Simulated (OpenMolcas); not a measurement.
# Pd⁴⁺ among point charges: CASSCF and CASPT2 levels and susceptibility, part 2 of 2

Aim: the splitting of the states of Pd⁴⁺ in the field of 8 point charges, its lowest levels with spin-orbit coupling and its magnetic susceptibility.

OpenMolcas 26.06; ANO-RCC-VDZP, DKH2, active space 6 electrons in 5 orbitals (4d), orbitals: per spin and parity. Surroundings: 8 point charges of -1 e arranged as a cube (Oh), 1.96 Å from the ion.

### Step 7. CASPT2: IPEA 0.25, imaginary shift 0.1 (closed shells correlated: 4s 4p)

a.inp reads:

```
>>> COPY JOB001 $Project.JobIph
&CASPT2
Multistate=5 1 2 3 4 5
NoMult
Frozen=8 6
IPEA=0.25
Imaginary=0.1
MaxIter=60
WThr=0.0 0.3 0.05
PrWF=0.5
NoMix
>>> COPY JOB002 $Project.JobIph
&CASPT2
Multistate=45 1 2 3 4 5 6 7 8 9 10 11 12 13 14 15 16 17 18 19 20 21 22
23 24 25 26 27 28 29 30 31 32 33 34 35 36 37 38 39 40 41 42 43 44 45
NoMult
Frozen=8 6
IPEA=0.25
Imaginary=0.1
MaxIter=60
WThr=0.0 0.3 0.05
PrWF=0.5
NoMix
>>> COPY JOB003 $Project.JobIph
&CASPT2
Multistate=50 1 2 3 4 5 6 7 8 9 10 11 12 13 14 15 16 17 18 19 20 21 22
23 24 25 26 27 28 29 30 31 32 33 34 35 36 37 38 39 40 41 42 43 44 45 46
47 48 49 50
NoMult
Frozen=8 6
IPEA=0.25
Imaginary=0.1
MaxIter=60
WThr=0.0 0.3 0.05
PrWF=0.5
NoMix
```

Launch:

```sh
$ OMP_NUM_THREADS=1 MOLCAS_MEM=1689 MOLCAS_PROJECT=a pymolcas a.inp > a.log
```

The program printed:

```text
Orbital specifications:
      -----------------------

      Symmetry species                           1   2
                                                ag  au
      Frozen orbitals                            8   6
      Inactive orbitals                          1   3
      Active orbitals                            5   0
      Secondary orbitals                         7  13
      Deleted orbitals                           0   0
      Number of basis functions                 21  22
Type of calculation                        SS-CASPT2
      Fock operator                              state-specific
      IPEA shift                                 0.25
      Real shift                                 0.00
      Imaginary shift                            0.10
      The input orbitals will be transformed to quasi-canonical
Reference energy:       -5046.8147702838
      E2 (Non-variational):      -0.2510028685
      Shift correction:          -0.0000977947
      E2 (Variational):          -0.2511006632
      Total energy:           -5047.0658709470
      Residual norm:              0.0000000575
      Reference weight:           0.95463
      Contributions to the CASPT2 correlation energy
      Active & Virtual Only:         -0.0795943974
      One Inactive Excited:          -0.1181808186
      Two Inactive Excited:          -0.0532276525
Reference energy:       -5046.8147702838
      E2 (Non-variational):      -0.2510031302
      Shift correction:          -0.0000978062
      E2 (Variational):          -0.2511009363
      Total energy:           -5047.0658712201
      Residual norm:              0.0000000580
      Reference weight:           0.95463
      Contributions to the CASPT2 correlation energy
      Active & Virtual Only:         -0.0795947105
      One Inactive Excited:          -0.1181807759
      Two Inactive Excited:          -0.0532276437
::    CASPT2 Root  1     Total energy:  -5047.06587095
::    CASPT2 Root  2     Total energy:  -5047.06587122
::    CASPT2 Root  3     Total energy:  -5047.05043798
::    CASPT2 Root  4     Total energy:  -5047.05043787
::    CASPT2 Root  5     Total energy:  -5047.05043798
Orbital specifications:
      -----------------------

      Symmetry species                           1   2
                                                ag  au
      Frozen orbitals                            8   6
      Inactive orbitals                          1   3
      Active orbitals                            5   0
      Secondary orbitals                         7  13
      Deleted orbitals                           0   0
      Number of basis functions                 21  22
Type of calculation                        SS-CASPT2
      Fock operator                              state-specific
      IPEA shift                                 0.25
      Real shift                                 0.00
      Imaginary shift                            0.10
      The input orbitals will be transformed to quasi-canonical
Reference energy:       -5046.7230363976
      E2 (Non-variational):      -0.2539276225
      Shift correction:          -0.0000964005
      E2 (Variational):          -0.2540240230
      Total energy:           -5046.9770604206
      Residual norm:              0.0000006549
      Reference weight:           0.95453
      Contributions to the CASPT2 correlation energy
      Active & Virtual Only:         -0.0771902335
      One Inactive Excited:          -0.1257180339
      Two Inactive Excited:          -0.0510193551
Reference energy:       -5046.7230363976
      E2 (Non-variational):      -0.2539018675
      Shift correction:          -0.0000963522
      E2 (Variational):          -0.2539982197
      Total energy:           -5046.9770346174
      Residual norm:              0.0000006544
      Reference weight:           0.95454
      Contributions to the CASPT2 correlation energy
      Active & Virtual Only:         -0.0771874256
      One Inactive Excited:          -0.1256939847
      Two Inactive Excited:          -0.0510204572
::    CASPT2 Root  1     Total energy:  -5046.97706042
::    CASPT2 Root  2     Total energy:  -5046.97703462
::    CASPT2 Root  3     Total energy:  -5046.97701803
::    CASPT2 Root  4     Total energy:  -5046.97186475
::    CASPT2 Root  5     Total energy:  -5046.97162802
::    CASPT2 Root  6     Total energy:  -5046.96661806
::    CASPT2 Root  7     Total energy:  -5046.96662481
::    CASPT2 Root  8     Total energy:  -5046.96652256
::    CASPT2 Root  9     Total energy:  -5046.96884267
::    CASPT2 Root 10     Total energy:  -5046.96902013
::    CASPT2 Root 11     Total energy:  -5046.96885313
::    CASPT2 Root 12     Total energy:  -5046.96316332
::    CASPT2 Root 13     Total energy:  -5046.95806469
::    CASPT2 Root 14     Total energy:  -5046.95827366
::    CASPT2 Root 15     Total energy:  -5046.95826193
::    CASPT2 Root 16     Total energy:  -5046.95440446
::    CASPT2 Root 17     Total energy:  -5046.95444837
::    CASPT2 Root 18     Total energy:  -5046.95440168
::    CASPT2 Root 19     Total energy:  -5046.95370148
::    CASPT2 Root 20     Total energy:  -5046.94659960
::    CASPT2 Root 21     Total energy:  -5046.94679595
::    CASPT2 Root 22     Total energy:  -5046.94650582
::    CASPT2 Root 23     Total energy:  -5046.94632639
::    CASPT2 Root 24     Total energy:  -5046.94650269
::    CASPT2 Root 25     Total energy:  -5046.94266474
::    CASPT2 Root 26     Total energy:  -5046.94281500
::    CASPT2 Root 27     Total energy:  -5046.94268992
::    CASPT2 Root 28     Total energy:  -5046.93612393
::    CASPT2 Root 29     Total energy:  -5046.93604292
::    CASPT2 Root 30     Total energy:  -5046.93611051
Orbital specifications:
      -----------------------

      Symmetry species                           1   2
                                                ag  au
      Frozen orbitals                            8   6
      Inactive orbitals                          1   3
      Active orbitals                            5   0
      Secondary orbitals                         7  13
      Deleted orbitals                           0   0
      Number of basis functions                 21  22
Type of calculation                        SS-CASPT2
      Fock operator                              state-specific
      IPEA shift                                 0.25
      Real shift                                 0.00
      Imaginary shift                            0.10
      The input orbitals will be transformed to quasi-canonical
Reference energy:       -5046.6744571901
      E2 (Non-variational):      -0.2556433561
      Shift correction:          -0.0000991790
      E2 (Variational):          -0.2557425351
      Total energy:           -5046.9301997253
      Residual norm:              0.0000004877
      Reference weight:           0.95381
      Contributions to the CASPT2 correlation energy
      Active & Virtual Only:         -0.0749956552
      One Inactive Excited:          -0.1330487356
      Two Inactive Excited:          -0.0475989652
Reference energy:       -5046.6744571901
      E2 (Non-variational):      -0.2559187828
      Shift correction:          -0.0000994097
      E2 (Variational):          -0.2560181925
      Total energy:           -5046.9304753826
      Residual norm:              0.0000004821
      Reference weight:           0.95372
      Contributions to the CASPT2 correlation energy
      Active & Virtual Only:         -0.0750698089
      One Inactive Excited:          -0.1331996779
      Two Inactive Excited:          -0.0476492960
::    CASPT2 Root  1     Total energy:  -5046.93019973
::    CASPT2 Root  2     Total energy:  -5046.93047538
::    CASPT2 Root  3     Total energy:  -5046.92986992
::    CASPT2 Root  4     Total energy:  -5046.92982702
::    CASPT2 Root  5     Total energy:  -5046.92942642
::    CASPT2 Root  6     Total energy:  -5046.92472692
::    CASPT2 Root  7     Total energy:  -5046.92339595
::    CASPT2 Root  8     Total energy:  -5046.92345732
::    CASPT2 Root  9     Total energy:  -5046.92347308
::    CASPT2 Root 10     Total energy:  -5046.92240276
::    CASPT2 Root 11     Total energy:  -5046.92005330
::    CASPT2 Root 12     Total energy:  -5046.92003223
::    CASPT2 Root 13     Total energy:  -5046.92011052
::    CASPT2 Root 14     Total energy:  -5046.91123153
::    CASPT2 Root 15     Total energy:  -5046.91162681
::    CASPT2 Root 16     Total energy:  -5046.91127681
::    CASPT2 Root 17     Total energy:  -5046.90914392
::    CASPT2 Root 18     Total energy:  -5046.90918538
::    CASPT2 Root 19     Total energy:  -5046.89548246
::    CASPT2 Root 20     Total energy:  -5046.89655422
::    CASPT2 Root 21     Total energy:  -5046.89661120
::    CASPT2 Root 22     Total energy:  -5046.90009463
::    CASPT2 Root 23     Total energy:  -5046.90171049
::    CASPT2 Root 24     Total energy:  -5046.90196631
::    CASPT2 Root 25     Total energy:  -5046.87964333
::    CASPT2 Root 26     Total energy:  -5046.88638769
::    CASPT2 Root 27     Total energy:  -5046.88648898
::    CASPT2 Root 28     Total energy:  -5046.88644554
::    CASPT2 Root 29     Total energy:  -5046.86413938
::    CASPT2 Root 30     Total energy:  -5046.86411711
```

Time for this run: 4.9 s (1 thread of Arm Neoverse V2, shared host).

SS-CASPT2: lowest energy less the reference's lowest, -0.2511 hartree; reference weights 0.945 to 0.955.

Spin-free states, with their symmetry labels:

| state | degeneracy | E (cm-1) | free-ion L (%) |
| --- | --- | --- | --- |
| 5E | 2 | 0 | D (100) |
| 5T2 | 3 | 3387 | D (100) |
| 3T1 | 3 | 19497 | H (78) |
| 3E | 2 | 20658 | H (97) |
| 3T1 | 3 | 21282 | H (54) |
| 3T2 | 3 | 21790 | H (78) |
| 3A2 | 1 | 22542 | F (100) |
| 3T1 | 3 | 23631 | H (53) |
| 3T2 | 3 | 24461 | F (72) |
| 3A1 | 1 | 24618 | G (100) |
| 3E | 2 | 26156 | G (94) |
| 3T1 | 3 | 26211 | G (70) |
| 3T1 | 3 | 27028 | F (41) |
| 3T2 | 3 | 28483 | G (91) |
| 1E | 2 | 29746 | I (91) |
| 1T2 | 3 | 29884 | I (74) |
| 1A2 | 1 | 30978 | I (100) |
| 1T2 | 3 | 31260 | G (52) |
| 1A1 | 1 | 31488 | I (56) |
| 3E | 2 | 31894 | D (96) |
| 1T1 | 3 | 32001 | I (65) |
| 3T2 | 3 | 33037 | D (98) |
| 1T2 | 3 | 33907 | I (78) |
| 1E | 2 | 34393 | G (93) |

With spin-orbit coupling:

```json
{"E (cm-1)": "0", "Degeneracy": "1", "Label": "A1", "2S+1": "5"}
{"E (cm-1)": "150", "Degeneracy": "3", "Label": "T1", "2S+1": "5"}
{"E (cm-1)": "280", "Degeneracy": "2", "Label": "E", "2S+1": "5"}
{"E (cm-1)": "650", "Degeneracy": "3", "Label": "T2", "2S+1": "5"}
{"E (cm-1)": "1310", "Degeneracy": "1", "Label": "A2", "2S+1": "5"}
{"E (cm-1)": "3370", "Degeneracy": "3", "Label": "T2", "2S+1": "5"}
{"E (cm-1)": "4380", "Degeneracy": "3", "Label": "T1", "2S+1": "5"}
{"E (cm-1)": "4640", "Degeneracy": "2", "Label": "E", "2S+1": "5"}
{"E (cm-1)": "5520", "Degeneracy": "3", "Label": "T2", "2S+1": "5"}
{"E (cm-1)": "5870", "Degeneracy": "3", "Label": "T1", "2S+1": "5"}
{"E (cm-1)": "6140", "Degeneracy": "1", "Label": "A1", "2S+1": "5"}
{"E (cm-1)": "19250", "Degeneracy": "3", "Label": "T2", "2S+1": "3"}
{"E (cm-1)": "19600", "Degeneracy": "2", "Label": "E", "2S+1": "3"}
{"E (cm-1)": "19940", "Degeneracy": "1", "Label": "A1", "2S+1": "3"}
{"E (cm-1)": "20050", "Degeneracy": "3", "Label": "T1", "2S+1": "3"}
{"E (cm-1)": "20740", "Degeneracy": "3", "Label": "T2", "2S+1": "3"}
{"E (cm-1)": "21170", "Degeneracy": "3", "Label": "T2", "2S+1": "3"}
{"E (cm-1)": "21320", "Degeneracy": "2", "Label": "E", "2S+1": "3"}
{"E (cm-1)": "21380", "Degeneracy": "3", "Label": "T1", "2S+1": "3"}
{"E (cm-1)": "21730", "Degeneracy": "2", "Label": "E", "2S+1": "3"}
{"E (cm-1)": "22040", "Degeneracy": "1", "Label": "A2", "2S+1": "3"}
{"E (cm-1)": "22380", "Degeneracy": "3", "Label": "T2", "2S+1": "3"}
{"E (cm-1)": "22470", "Degeneracy": "3", "Label": "T1", "2S+1": "3"}
{"E (cm-1)": "22900", "Degeneracy": "3", "Label": "T1", "2S+1": "3"}
```

Powder χT (cm³ K/mol): 0.09 at 2 K, 0.24 at 5 K, 0.47 at 10 K, 0.95 at 20 K, 2.30 at 50 K, 3.62 at 100 K, 4.11 at 150 K, 4.33 at 200 K, 4.46 at 250 K, 4.54 at 300 K.

### Step 8. The methods side by side

A. CASSCF
B. SS-CASPT2, IPEA 0.25, imaginary shift 0.1 (closed shells correlated: 4s 4p)

| method | ground state | first state of that spin (cm-1) | first gap with spin-orbit (cm-1) | χT at 300 K |
| --- | --- | --- | --- | --- |
| A | 5E | 5T2 3221 | 147.8 | 4.59 |
| B | 5E | 5T2 3387 | 149.1 | 4.54 |

### Step 9. Outcome

What follows sums up all 2 parts.

```
                                            quantity                                                                        value
                                              method  SS-CASPT2, IPEA 0.25, imaginary shift 0.1 (closed shells correlated: 4s 4p)
                              spin-free ground state                                               5E, 2-fold in its orbital part
first state of the same spin within the active space                                                             5T2 at 3390 cm⁻¹
                                        lowest level                                                                    1-fold A1
                                          next level                                                                   149.1 cm⁻¹
                                         χT at 300 K                                                               4.54 cm³ K/mol
                           effective moment at 300 K                                                                      6.02 μB
```

Cost by method:

| method | time of its own steps | time with the reference |
| --- | --- | --- |
| A. CASSCF | 20 s | 20 s |
| B. SS-CASPT2, IPEA 0.25, imaginary shift 0.1, +4s 4p | 4.9 s | 25 s |

Times are of one thread on a shared host.

**Reading.** The spin-free ground state (5E) comes to 100 % from free-ion D terms and keeps the highest spin of the shell. χT at 300 K is 4.54, against 3.01 cm³ K/mol for the spin alone, so orbital moment adds to it. An active space of the d shell alone favours high spin; real ions in strong fields can be low spin. CASPT2 does not keep the components of a term degenerate, and the means are used. An orbital doublet at a regular site is open to a Jahn-Teller distortion, which this geometry leaves out. The field of point charges can differ much from that of real complexes. With metal d orbitals alone active, the gaps between spin states are rough; where two lie within a few thousand cm-1, their order is open. Point charges carry no covalency, so the field is a model and not that of real ligands.
